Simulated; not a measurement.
# C₂H₈N₂OW: a spread of methods and bases

Aim: run C₂H₈N₂OW under a spread of inputs, and see what each costs and gives.

Method: the settings change from run to run; program: unnamed code, Gaussian basis.

## 1. The relaxed structure

The geometry comes from an earlier relaxation with PBE0-D4 in a triple-zeta def2 set; it is a stationary point, not always the lowest conformer. W takes a core potential in def2 sets; no spin-orbit term is included.

14 atoms, charge 0, spin multiplicity 1.

Atoms are counted from 1 here; the program's logs count them from 0.

Bond lengths: C1–N2 1.420 Å, C1–H7 1.096 Å, C1–H8 1.095 Å, C1–H9 1.095 Å, N2–W3 1.753 Å, W3–C4 2.128 Å, W3–N5 1.950 Å, W3–O6 1.714 Å, C4–H10 1.094 Å, C4–H11 1.093 Å, C4–H12 1.093 Å, N5–H13 1.009 Å, N5–H14 1.010 Å. Angles: N2–C1–H7 112.2°, N2–C1–H8 110.1°, N2–C1–H9 110.4°, H7–C1–H8 108.3°, H7–C1–H9 108.4°, H8–C1–H9 107.4°, C1–N2–W3 154.9°, N2–W3–C4 104.0°, N2–W3–N5 109.3°, N2–W3–O6 113.4°, C4–W3–N5 109.3°, C4–W3–O6 106.3°, N5–W3–O6 114.0°, W3–C4–H10 110.0°, W3–C4–H11 110.6°, W3–C4–H12 110.5°, H10–C4–H11 108.3°, H10–C4–H12 109.0° and more.

## 2. RPBE/def2-mTZVPP

Options: atoms shaken by 0.08 Å, a grid of angular degree 11.

in.yaml reads:

```yaml
crystal:
  periodic: [false, false, false]
  atoms:
    - {symbol: C, position_ang: [-2.646325, -0.474483, -0.105161]}
    - {symbol: N, position_ang: [-1.290678, -0.175991, 0.093117]}
    - {symbol: W, position_ang: [0.493687, 0.637075, -0.250293]}
    - {symbol: C, position_ang: [1.648016, -1.130791, -0.425835]}
    - {symbol: N, position_ang: [1.103590, 1.594246, 1.255838]}
    - {symbol: O, position_ang: [0.292331, 1.600698, -1.659556]}
    - {symbol: H, position_ang: [-2.959970, -0.095757, -0.993549]}
    - {symbol: H, position_ang: [-2.588737, -1.639626, -0.272093]}
    - {symbol: H, position_ang: [-3.193583, -0.149987, 0.871331]}
    - {symbol: H, position_ang: [2.663953, -0.863678, -0.923724]}
    - {symbol: H, position_ang: [1.319141, -1.646354, -1.524582]}
    - {symbol: H, position_ang: [1.818868, -1.783897, 0.271783]}
    - {symbol: H, position_ang: [0.687959, 1.395422, 2.256397]}
    - {symbol: H, position_ang: [1.711372, 2.448395, 1.208675]}
basis:
  gaussian: {orbitals: def2-mTZVPP, final_grid: {core_spheres: 5, valence_spheres: 4, degree: 11}}
hamiltonian: {xc: {name: RPBE}}
```

Started as:

```sh
$ dft run in.yaml --threads 4 --pin off --events-out ev --progress --plain --max-ram 11315MiB
```

Standard output:

```text
Functional definition: RPBE
  name "RPBE"
  cite "Hammer, Hansen & Nørskov, Phys. Rev. B 59, 7413 (1999) doi:10.1103/PhysRevB.59.7413"
  cite "Perdew, Burke & Ernzerhof, Phys. Rev. Lett. 77, 3865 (1996) doi:10.1103/PhysRevLett.77.3865"
  parameter kappa = 0.804
  parameter beta = 0.06672455060314922
  exchange = rpbe_x(kappa = kappa, mu = beta*pi^2/3)
  correlation = pbe_c(beta = beta)
1633 factors; their error is unknown
mean field evaluation 1: about -9025.4721 eV, gradient 1.4e2 eV
mean field evaluation 2: about -8696.8046 eV, gradient 3.6e2 eV
mean field evaluation 4: about -9043.4897 eV, gradient 1.0e2 eV
mean field evaluation 8: about -9062.6040 eV, gradient 7.6e0 eV
mean field evaluation 16: about -9062.6275 eV, gradient 3.6e-2 eV
mean field -9062.62754293 eV, -333.0454193329 hartree, gradient 6.3e-5 eV, S^2 0.000000; 0 other end points of the search recorded, 0 dependent functions left out
reference -9062.62758178 eV, -333.0454207610 hartree; 28, 28 occupied and 158, 158 virtual orbitals, 1633 factors
Total energy: -9062.62758178 eV, -333.0454207610 hartree
```

Run time: 1.1 s. Hardware: 4 threads of Arm Neoverse V2, shared host.

## 3. r2SCAN50/ANO-RCC-VTZP

Set apart from the defaults: charge +1, multiplicity 2.

in.yaml reads:

```yaml
crystal:
  periodic: [false, false, false]
  atoms:
    - {symbol: C, position_ang: [-2.449980, -0.506732, -0.038472]}
    - {symbol: N, position_ang: [-1.083539, -0.181273, 0.166314]}
    - {symbol: W, position_ang: [0.443291, 0.583311, -0.231056]}
    - {symbol: C, position_ang: [1.747090, -1.048935, -0.634507]}
    - {symbol: N, position_ang: [1.096152, 1.562188, 1.324143]}
    - {symbol: O, position_ang: [0.383467, 1.517096, -1.666814]}
    - {symbol: H, position_ang: [-2.854223, -0.045054, -0.946161]}
    - {symbol: H, position_ang: [-2.569179, -1.592256, -0.123322]}
    - {symbol: H, position_ang: [-3.053134, -0.176941, 0.814358]}
    - {symbol: H, position_ang: [2.746423, -0.678227, -0.882867]}
    - {symbol: H, position_ang: [1.379032, -1.635078, -1.480145]}
    - {symbol: H, position_ang: [1.817046, -1.707471, 0.234831]}
    - {symbol: H, position_ang: [0.706299, 1.496480, 2.251979]}
    - {symbol: H, position_ang: [1.678257, 2.383692, 1.240619]}
basis:
  gaussian: {orbitals: ANO-RCC-VTZP}
total_charge: 1
magnetization: {spin_polarized: true, initial_magnetization: 1}
hamiltonian: {xc: {name: r2SCAN50}}
output: {forces: true}
```

Same command.

Standard output:

```text
Functional definition: r2SCAN50
  name "r2SCAN50"
  cite "Bursch, Neugebauer, Ehlert & Grimme, J. Chem. Phys. 156, 134105 (2022) doi:10.1063/5.0086040"
  cite "Furness, Kaplan, Ning, Perdew & Sun, J. Phys. Chem. Lett. 11, 8208 (2020) doi:10.1021/acs.jpclett.0c02405"
  cite "Furness, Kaplan, Ning, Perdew & Sun, J. Phys. Chem. Lett. 11, 9248 (2020) doi:10.1021/acs.jpclett.0c03077"
  parent r2scan
  parameter a = 0.5
  parameter k0 = 0.174
  parameter k1 = 0.065
  parameter a1 = 4.9479
  exchange = (1 - a)*r2scan_x(k0 = k0, k1 = k1, a1 = a1) + a*exact_x
  correlation = r2scan_c
3167 factors; their error is unknown
mean field evaluation 1: about -446535.7516 eV, gradient 7.4e1 eV
mean field evaluation 2: about -446473.0802 eV, gradient 1.7e2 eV
mean field evaluation 4: about -446554.3038 eV, gradient 1.0e1 eV
mean field evaluation 8: about -446554.7143 eV, gradient 3.3e-1 eV
mean field evaluation 16: about -446555.7967 eV, gradient 5.5e-2 eV
mean field evaluation 32: about -446555.7967 eV, gradient 5.4e-4 eV
mean field -446555.79674109 eV, -16410.6228438447 hartree, gradient 1.7e-5 eV, S^2 0.785824; 4 other end points of the search recorded, 0 dependent functions left out
the calculation of the forces begins
reference -446555.79675581 eV, -16410.6228443856 hartree; 58, 57 occupied and 308, 309 virtual orbitals, 3167 factors
Total energy: -446555.79675581 eV, -16410.6228443856 hartree
Relativity: scalar
Atom 0 at    -2.449980    -0.506732    -0.038472 Å, force     0.075263    -0.920918     1.256649 eV/Å
Atom 1 at    -1.083539    -0.181273     0.166314 Å, force    -3.897594    -0.844249    -0.978050 eV/Å
Atom 2 at     0.443291     0.583311    -0.231056 Å, force     4.255145     3.561003    -1.445352 eV/Å
Atom 3 at     1.747090    -1.048935    -0.634507 Å, force    -0.316937     0.345144     0.120710 eV/Å
Atom 4 at     1.096152     1.562188     1.324143 Å, force    -0.558339    -0.728721    -1.576711 eV/Å
Atom 5 at     0.383467     1.517096    -1.666814 Å, force    -0.122512    -2.252928     3.057632 eV/Å
Atom 6 at    -2.854223    -0.045054    -0.946161 Å, force     0.482540     0.148614     0.107237 eV/Å
Atom 7 at    -2.569179    -1.592256    -0.123322 Å, force     0.133653     0.391119    -0.155332 eV/Å
Atom 8 at    -3.053134    -0.176941     0.814358 Å, force     0.229228     0.137447    -0.354161 eV/Å
Atom 9 at     2.746423    -0.678227    -0.882867 Å, force    -0.328410    -0.004025     0.106492 eV/Å
Atom 10 at     1.379032    -1.635078    -1.480145 Å, force     0.035123     0.247784     0.205249 eV/Å
Atom 11 at     1.817046    -1.707471     0.234831 Å, force    -0.029058     0.238439    -0.179600 eV/Å
Atom 12 at     0.706299     1.496480     2.251979 Å, force     0.259556    -0.168757    -0.152902 eV/Å
Atom 13 at     1.678257     2.383692     1.240619 Å, force    -0.217658    -0.149953    -0.011862 eV/Å
Dipole moment:    -0.526458    -0.341793     0.740481 e Å
```

It took 4.5 min on 4 threads of Arm Neoverse V2, shared host; peak memory 5.4 GiB.

Largest force 5.734 eV/Å, ⟨S²⟩ 0.786.

## 4. LC-wPBE/def2-mTZVPP

Set apart from the defaults: a grid of angular degree 23, a point charge of 2.00 e beside it.

in.yaml: that of step 3 with these lines changed.

```diff
@@ -18,6 +18,4 @@
 basis:
-  gaussian: {orbitals: ANO-RCC-VTZP}
-total_charge: 1
-magnetization: {spin_polarized: true, initial_magnetization: 1}
-hamiltonian: {xc: {name: r2SCAN50}}
+  gaussian: {orbitals: def2-mTZVPP, final_grid: {core_spheres: 8, valence_spheres: 7, degree: 23}, point_charges: [{charge: 2.00, position_ang: [6.535, -0.818, 0.366]}]}
+hamiltonian: {xc: {name: LC-wPBE}}
 output: {forces: true}
```

Launched as before.

Standard output:

```text
Functional definition: LC-wPBE
  name "LC-wPBE"
  cite "Vydrov & Scuseria, J. Chem. Phys. 125, 234109 (2006) doi:10.1063/1.2409292"
  cite "Heyd & Scuseria, J. Chem. Phys. 120, 7274 (2004) doi:10.1063/1.1668634"
  cite "Ernzerhof & Perdew, J. Chem. Phys. 109, 3313 (1998) doi:10.1063/1.476928"
  cite "Perdew, Burke & Ernzerhof, Phys. Rev. Lett. 77, 3865 (1996) doi:10.1103/PhysRevLett.77.3865"
  parent pbe
  parameter omega = 0.4/bohr
  exchange = pbe_x_sr(omega) + exact_x_lr(omega)
  correlation = pbe_c
1633 factors; their error is unknown
608 factors; integrals over basis functions are off by at most 2.3e-5 eV
mean field evaluation 1: about -9043.7844 eV, gradient 9.1e1 eV
mean field evaluation 2: about -9008.7532 eV, gradient 1.7e2 eV
mean field evaluation 4: about -9058.1683 eV, gradient 8.7e0 eV
mean field evaluation 8: about -9058.2979 eV, gradient 3.6e-1 eV
mean field evaluation 16: about -9058.2681 eV, gradient 2.6e-3 eV
mean field -9058.26810051 eV, -332.8852127791 hartree, gradient 8.3e-5 eV, S^2 0.000000; 0 other end points of the search recorded, 0 dependent functions left out
the calculation of the forces begins
reference -9058.26810052 eV, -332.8852127794 hartree; 28, 28 occupied and 158, 158 virtual orbitals, 1633 factors
Total energy: -9058.26810052 eV, -332.8852127794 hartree
Atom 0 at    -2.449980    -0.506732    -0.038472 Å, force    -0.512463    -0.081963    -0.088788 eV/Å
Atom 1 at    -1.083539    -0.181273     0.166314 Å, force     0.953697     0.323119    -0.154457 eV/Å
Atom 2 at     0.443291     0.583311    -0.231056 Å, force    -1.258272     0.076476    -0.075773 eV/Å
Atom 3 at     1.747090    -1.048935    -0.634507 Å, force     0.298875    -0.287134     0.084424 eV/Å
Atom 4 at     1.096152     1.562188     1.324143 Å, force     0.402704    -0.050160     0.086314 eV/Å
Atom 5 at     0.383467     1.517096    -1.666814 Å, force     0.148122    -0.180136     0.247982 eV/Å
Atom 6 at    -2.854223    -0.045054    -0.946161 Å, force     0.092305    -0.018677     0.076438 eV/Å
Atom 7 at    -2.569179    -1.592256    -0.123322 Å, force     0.063322     0.089857     0.022988 eV/Å
Atom 8 at    -3.053134    -0.176941     0.814358 Å, force     0.103425    -0.015607    -0.053500 eV/Å
Atom 9 at     2.746423    -0.678227    -0.882867 Å, force     0.148973     0.049638    -0.164461 eV/Å
Atom 10 at     1.379032    -1.635078    -1.480145 Å, force     0.083191     0.011791     0.034517 eV/Å
Atom 11 at     1.817046    -1.707471     0.234831 Å, force    -0.070905    -0.067797    -0.001398 eV/Å
Atom 12 at     0.706299     1.496480     2.251979 Å, force    -0.096928     0.030300     0.044448 eV/Å
Atom 13 at     1.678257     2.383692     1.240619 Å, force    -0.168704     0.145357     0.005796 eV/Å
Dipole moment:    -0.665158     0.026855     0.584339 e Å
```

Wall time 2 s (4 threads of Arm Neoverse V2, shared host); peak memory 0.35 GiB.

Largest force 1.263 eV/Å, dipole 4.25 D.

## 5. B2GP-PLYP/def2-SVP

Set apart from the defaults: charge -1, multiplicity 2, atoms shaken by 0.15 Å, high accuracy.

in.yaml reads:

```yaml
crystal:
  periodic: [false, false, false]
  atoms:
    - {symbol: C, position_ang: [-2.526429, -0.465703, -0.369669]}
    - {symbol: N, position_ang: [-0.964117, -0.219027, 0.074807]}
    - {symbol: W, position_ang: [0.434448, 0.815587, -0.265353]}
    - {symbol: C, position_ang: [1.697532, -0.866187, -0.542764]}
    - {symbol: N, position_ang: [1.247111, 1.330504, 1.429440]}
    - {symbol: O, position_ang: [0.482741, 1.406608, -1.391166]}
    - {symbol: H, position_ang: [-2.657221, -0.284777, -0.916852]}
    - {symbol: H, position_ang: [-2.681409, -1.409125, -0.145689]}
    - {symbol: H, position_ang: [-3.119835, 0.109050, 0.767869]}
    - {symbol: H, position_ang: [2.896857, -0.827525, -0.886857]}
    - {symbol: H, position_ang: [1.203496, -1.591530, -1.742885]}
    - {symbol: H, position_ang: [1.948553, -1.704244, 0.225565]}
    - {symbol: H, position_ang: [0.401510, 1.628560, 2.262065]}
    - {symbol: H, position_ang: [1.660424, 2.626880, 1.124153]}
basis:
  gaussian: {orbitals: def2-SVP}
total_charge: -1
magnetization: {spin_polarized: true, initial_magnetization: 1}
hamiltonian: {xc: {name: B2GP-PLYP}}
accuracy: high
output: {forces: true}
```

The command is unchanged.

Standard output:

```text
Functional definition: B2GP-PLYP
  name "B2GP-PLYP"
  cite "Karton, Tarnopolsky, Lamère, Schatz & Martin, J. Phys. Chem. A 112, 12868 (2008) doi:10.1021/jp801805p"
  cite "Becke, Phys. Rev. A 38, 3098 (1988) doi:10.1103/PhysRevA.38.3098"
  cite "Lee, Yang & Parr, Phys. Rev. B 37, 785 (1988) doi:10.1103/PhysRevB.37.785"
  parameter a = 0.65
  parameter c = 0.36
  exchange = (1 - a)*b88_x + a*exact_x
  correlation = (1 - c)*lyp_c + c*(mp2_os + mp2_ss)
3492 factors; integrals over basis functions are off by at most 2.8e-8 eV
mean field evaluation 1: about -8982.6085 eV, gradient 4.2e1 eV
mean field evaluation 2: about -8982.6169 eV, gradient 4.2e1 eV
mean field evaluation 4: about -8990.3860 eV, gradient 1.1e1 eV
mean field evaluation 8: about -8990.9891 eV, gradient 6.2e-1 eV
mean field evaluation 16: about -8990.9975 eV, gradient 1.5e-1 eV
mean field evaluation 32: about -8991.5064 eV, gradient 1.8e0 eV
mean field -8991.54097515 eV, -330.4330361516 hartree, gradient 2.0e-8 eV, S^2 0.765546; 4 other end points of the search recorded, 0 dependent functions left out
5 core orbitals not correlated: weight in the atoms' cores, before any rotation towards them, 1.000 or more for the frozen orbitals, at most 0.000 for the correlated occupied ones
reference -8991.54100086 eV, -330.4330370961 hartree; 24, 23 occupied and 113, 114 virtual orbitals, 3492 factors
second order -38.18309194 eV of doubles, -0.00000000 eV of singles
the calculation of the forces begins
Total energy: -9005.28691396 eV, -330.9381900852 hartree
Atom 0 at    -2.526429    -0.465703    -0.369669 Å, force    24.903585   -23.953132    93.587061 eV/Å
Atom 1 at    -0.964117    -0.219027     0.074807 Å, force    -8.023760    -2.010324    -0.378520 eV/Å
Atom 2 at     0.434448     0.815587    -0.265353 Å, force    -2.915529   -39.491163    69.078069 eV/Å
Atom 3 at     1.697532    -0.866187    -0.542764 Å, force     4.097907    -4.032059    -3.509001 eV/Å
Atom 4 at     1.247111     1.330504     1.429440 Å, force     0.997282     7.528271     5.538139 eV/Å
Atom 5 at     0.482741     1.406608    -1.391166 Å, force     3.299761    39.556008   -73.330890 eV/Å
Atom 6 at    -2.657221    -0.284777    -0.916852 Å, force   -21.872361    30.561956   -88.788487 eV/Å
Atom 7 at    -2.681409    -1.409125    -0.145689 Å, force    -0.932629    -4.954453     0.716064 eV/Å
Atom 8 at    -3.119835     0.109050     0.767869 Å, force     1.289047    -1.449843    -4.362165 eV/Å
Atom 9 at     2.896857    -0.827525    -0.886857 Å, force    -2.623578     0.565015     0.360521 eV/Å
Atom 10 at     1.203496    -1.591530    -1.742885 Å, force     1.388938     1.768319     3.452503 eV/Å
Atom 11 at     1.948553    -1.704244     0.225565 Å, force    -1.399538     1.178383    -0.850966 eV/Å
Atom 12 at     0.401510     1.628560     2.262065 Å, force     3.110355    -0.777362    -2.991068 eV/Å
Atom 13 at     1.660424     2.626880     1.124153 Å, force    -1.319480    -4.489616     1.478739 eV/Å
Dipole moment:    -0.239106     0.423525    -0.409139 e Å
```

Run time: 59 s. Hardware: 4 threads of Arm Neoverse V2, shared host; peak memory 1.4 GiB.

Largest force 99.762 eV/Å, ⟨S²⟩ 0.766.

## 6. PBE0/def2-TZVP

in.yaml reads:

```yaml
crystal:
  periodic: [false, false, false]
  atoms:
    - {symbol: C, position_ang: [-2.449980, -0.506732, -0.038472]}
    - {symbol: N, position_ang: [-1.083539, -0.181273, 0.166314]}
    - {symbol: W, position_ang: [0.443291, 0.583311, -0.231056]}
    - {symbol: C, position_ang: [1.747090, -1.048935, -0.634507]}
    - {symbol: N, position_ang: [1.096152, 1.562188, 1.324143]}
    - {symbol: O, position_ang: [0.383467, 1.517096, -1.666814]}
    - {symbol: H, position_ang: [-2.854223, -0.045054, -0.946161]}
    - {symbol: H, position_ang: [-2.569179, -1.592256, -0.123322]}
    - {symbol: H, position_ang: [-3.053134, -0.176941, 0.814358]}
    - {symbol: H, position_ang: [2.746423, -0.678227, -0.882867]}
    - {symbol: H, position_ang: [1.379032, -1.635078, -1.480145]}
    - {symbol: H, position_ang: [1.817046, -1.707471, 0.234831]}
    - {symbol: H, position_ang: [0.706299, 1.496480, 2.251979]}
    - {symbol: H, position_ang: [1.678257, 2.383692, 1.240619]}
basis:
  gaussian: {orbitals: def2-TZVP}
hamiltonian: {xc: {name: PBE0}}
output: {forces: true}
```

The command is unchanged.

Standard output:

```text
Functional definition: PBE0
  name "PBE0"
  cite "Adamo & Barone, J. Chem. Phys. 110, 6158 (1999) doi:10.1063/1.478522"
  cite "Perdew, Burke & Ernzerhof, Phys. Rev. Lett. 77, 3865 (1996) doi:10.1103/PhysRevLett.77.3865"
  parent pbe
  parameter a = 0.25
  parameter kappa = 0.804
  parameter beta = 0.06672455060314922
  exchange = (1 - a)*pbe_x(kappa = kappa, mu = beta*pi^2/3) + a*exact_x
  correlation = pbe_c(beta = beta)
1573 factors; their error is unknown
mean field evaluation 1: about -9030.1770 eV, gradient 1.1e2 eV
mean field evaluation 2: about -8904.5377 eV, gradient 2.7e2 eV
mean field evaluation 4: about -9053.8063 eV, gradient 2.5e1 eV
mean field evaluation 8: about -9054.9114 eV, gradient 4.5e-1 eV
mean field evaluation 16: about -9054.9178 eV, gradient 1.1e-3 eV
mean field -9054.91778428 eV, -332.7620909284 hartree, gradient 4.4e-5 eV, S^2 0.000000; 0 other end points of the search recorded, 0 dependent functions left out
the calculation of the forces begins
reference -9054.91782170 eV, -332.7620923036 hartree; 28, 28 occupied and 215, 215 virtual orbitals, 1573 factors
Total energy: -9054.91782170 eV, -332.7620923036 hartree
Atom 0 at    -2.449980    -0.506732    -0.038472 Å, force    -0.017396    -0.004962    -0.000517 eV/Å
Atom 1 at    -1.083539    -0.181273     0.166314 Å, force    -0.022274    -0.010349     0.005661 eV/Å
Atom 2 at     0.443291     0.583311    -0.231056 Å, force     0.014576     0.004208    -0.008288 eV/Å
Atom 3 at     1.747090    -1.048935    -0.634507 Å, force     0.013468    -0.013267    -0.004596 eV/Å
Atom 4 at     1.096152     1.562188     1.324143 Å, force     0.008593     0.012572     0.017133 eV/Å
Atom 5 at     0.383467     1.517096    -1.666814 Å, force     0.000209     0.014346    -0.016649 eV/Å
Atom 6 at    -2.854223    -0.045054    -0.946161 Å, force    -0.003133    -0.001689     0.000604 eV/Å
Atom 7 at    -2.569179    -1.592256    -0.123322 Å, force    -0.003440     0.000168     0.000730 eV/Å
Atom 8 at    -3.053134    -0.176941     0.814358 Å, force    -0.003542    -0.000954    -0.000090 eV/Å
Atom 9 at     2.746423    -0.678227    -0.882867 Å, force     0.002765    -0.002808    -0.001026 eV/Å
Atom 10 at     1.379032    -1.635078    -1.480145 Å, force     0.002973    -0.003143    -0.001715 eV/Å
Atom 11 at     1.817046    -1.707471     0.234831 Å, force     0.003703    -0.003917    -0.000925 eV/Å
Atom 12 at     0.706299     1.496480     2.251979 Å, force    -0.002115     0.001598     0.009326 eV/Å
Atom 13 at     1.678257     2.383692     1.240619 Å, force     0.005611     0.008197     0.000352 eV/Å
Dipole moment:    -0.000066    -0.057664     0.604632 e Å
```

Wall time 4.5 s (4 threads of Arm Neoverse V2, shared host); peak memory 0.74 GiB.

Largest force 0.025 eV/Å, dipole 2.92 D.

(Continued in part 2 of 2.)
